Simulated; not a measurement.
# Ta2Si: other elements on the same sites

The structure type of Ta2Si is kept and its elements are changed: Si → Sn, Ta → V; Ta → W. Wanted are volume, gap and formation energy of each.

Program: an electronic-structure code. Level of theory: DFT PBEsol, scalar-relativistic, plane waves, PAW. These are calculated values, not measurements.

1 further run of the same task is left out (set aside as unsound or not needed).

### Step 1. The starting structure

Symmetry: I4/mcm, No. 140, tetragonal system. Conventional cell: a = 6.137 Å, b = 6.137 Å, c = 5.040 Å, α = 90.00°, β = 90.00°, γ = 90.00°. Around Ta (site symmetry m2m) lie 4 Si at 2.62 Å and 3 Ta at 2.83 to 2.94 Å. Si (site symmetry 422) has 2 Si at 2.52 Å and 8 Ta at 2.62 Å as nearest neighbours.

Structure file:

```cif
data_structure
_symmetry_space_group_name_H-M 'I4/mcm'
_symmetry_Int_Tables_number 140
_cell_length_a 6.1368
_cell_length_b 6.1368
_cell_length_c 5.0398
_cell_angle_alpha 90.000
_cell_angle_beta 90.000
_cell_angle_gamma 90.000
_cell_volume 189.80
loop_
_atom_site_label
_atom_site_type_symbol
_atom_site_symmetry_multiplicity
_atom_site_Wyckoff_symbol
_atom_site_fract_x
_atom_site_fract_y
_atom_site_fract_z
_atom_site_occupancy
Ta1 Ta 8 h 0.33693 0.16307 0.50000 1
Si1 Si 4 a 0.00000 0.00000 0.25000 1
```

It goes back to an entry of the Materials Project, which need not be the stable form.

It is the result of an earlier relaxation at this level (volume 15.82 Å³/atom; gap on the mesh: none (metal)).

### Step 2. The substitution Si → Sn, Ta → V

V2Sn starts from the relaxed positions of Ta2Si, with all lengths scaled by 0.991, a guess from tabulated radii. Atoms that may carry a moment start with parallel spins.

### Step 3. Probe: one point at the start (V2Sn)

input.yaml reads:

```yaml
crystal:
  lattice:
    - [-3.0403442371, 3.0403442371, 2.4968777315]
    - [3.0403442371, -3.0403442371, 2.4968777315]
    - [3.0403442371, 3.0403442371, -2.4968777315]
  atoms:
    - { symbol: V, position: [0.6630661939, 0.8369338061, 0.5], spin: 2.0 }
    - { symbol: V, position: [0.8369338061, 0.3369338061, 0.1738676123], spin: 2.0 }
    - { symbol: V, position: [0.3369338061, 0.1630661939, 0.5], spin: 2.0 }
    - { symbol: V, position: [0.1630661939, 0.6630661939, 0.8261323877], spin: 2.0 }
    - { symbol: Sn, position: [0.25, 0.25, 0.0] }
    - { symbol: Sn, position: [0.75, 0.75, 0.0] }
basis:
  ecutwfc: 420
kpoints:
  mp_grid: { grid: [6, 6, 6] }
hamiltonian:
  xc: pbesol
scf:
  occupations: { method: gaussian, width: 0.1 }
  lower_state_search: "off"
output:
  forces: true
  stress: true
  eigenvalues: true
  populations: true
magnetization:
  spin_polarized: true
```

Started as:

```sh
$ dft run input.yaml --threads 1 --pin off --max-ram 2560MiB --backend cpu --events-out ev --progress --plain --runs-dir out
```

The log of the run, shortened:

```text
Warning: RAYON_NUM_THREADS=1 ignored (pool sized by the plan → 1); use --threads N
[...]
Pseudopotentials: kind: paw
Pseudopotential: V, paw, valence charge 13, recommended cutoff 420 eV (normal), V.paw
Pseudopotential: Sn, paw, valence charge 14, recommended cutoff 420 eV (normal), Sn.paw
Functional definition: PBEsol
[...]
Crystal: 6 atoms, lattice volume = 92.321 Å³
Basis set: ecut = 420 eV, 1809 PW (Γ), exchange–correlation on 72×72×72 points (8 copies of the dense FFT grid, shifted against one another)
Bands: 53, of which v1, the nominal top of the filled ones, is band 40 counted from 1 (39 counted from 0)
Symmetry: 16 space group operations
Space group: I4/mcm (ITA 140), of the structure as read, at distance tolerance 4.5e-5 Å
Magnetic group: BNS 140.541 (UNI 1201), of the structure as read, at distance tolerance 4.5e-5 Å
k-points: 30 of 216
[...]
WARN: the starting moments were not kept: the SCF closed with an absolute magnetisation of 1.1e-5 μB, where they sum to 8 μB in size (4 sites). That is at most 0.1 of that sum. Measured as dr2_m measures the in/out step, that magnetisation stands 1.2e-11 eV from none, at or under the [...]
--- Forces (eV/Å), atoms counted from 1 ---
  atom   1  V      0.95346173    -0.95346173     0.00000000
  atom   2  V      0.95346173     0.95346173     0.00000000
  atom   3  V     -0.95346173     0.95346173     0.00000000
  atom   4  V     -0.95346173    -0.95346173     0.00000000
  atom   5  Sn    -0.00000000     0.00000000     0.00000000
  atom   6  Sn     0.00000000    -0.00000000     0.00000000
[...]
--- Stress (GPa, compression-positive) ---
        8.972402      -0.000000      -0.000000
       -0.000000       8.972402       0.000000
        0.000000       0.000000      33.905334
  P = ⅓ Tr σ = 17.2834 GPa (172.834 kbar)
--- Band table (eV; the first three rows and the last of 60) ---
[...]
--- Löwdin populations: 6 sites ---
  site symbol       q [e]    m [muB]
     0      V     12.6654     0.0000
     1      V     12.6654     0.0000
     2      V     12.6654     0.0000
     3      V     12.6654     0.0000
     4     Sn     14.3294     0.0000
     5     Sn     14.3294     0.0000
  spilling = 0.008497 (of n_electrons = 80.000000)
```

Wall time 19 s (1 thread of Intel Xeon 6975P-C (Granite Rapids), shared host); peak memory 0.57 GiB.

Site by site:

```tsv
atom	Löwdin electrons
V1	12.67
V2	12.67
V3	12.67
V4	12.67
Sn5	14.33
Sn6	14.33
```

The Löwdin counts miss 0.68 of the 80 electrons, which the atomic orbitals do not span, so they are no charges.

The probe gives pressure 17.3 GPa, largest force 1.35 eV/Å, gap on this mesh none (metal). With stress or forces this large, a rough relaxation on a coarse mesh goes ahead of the careful one.

[end of part 1 of 4]
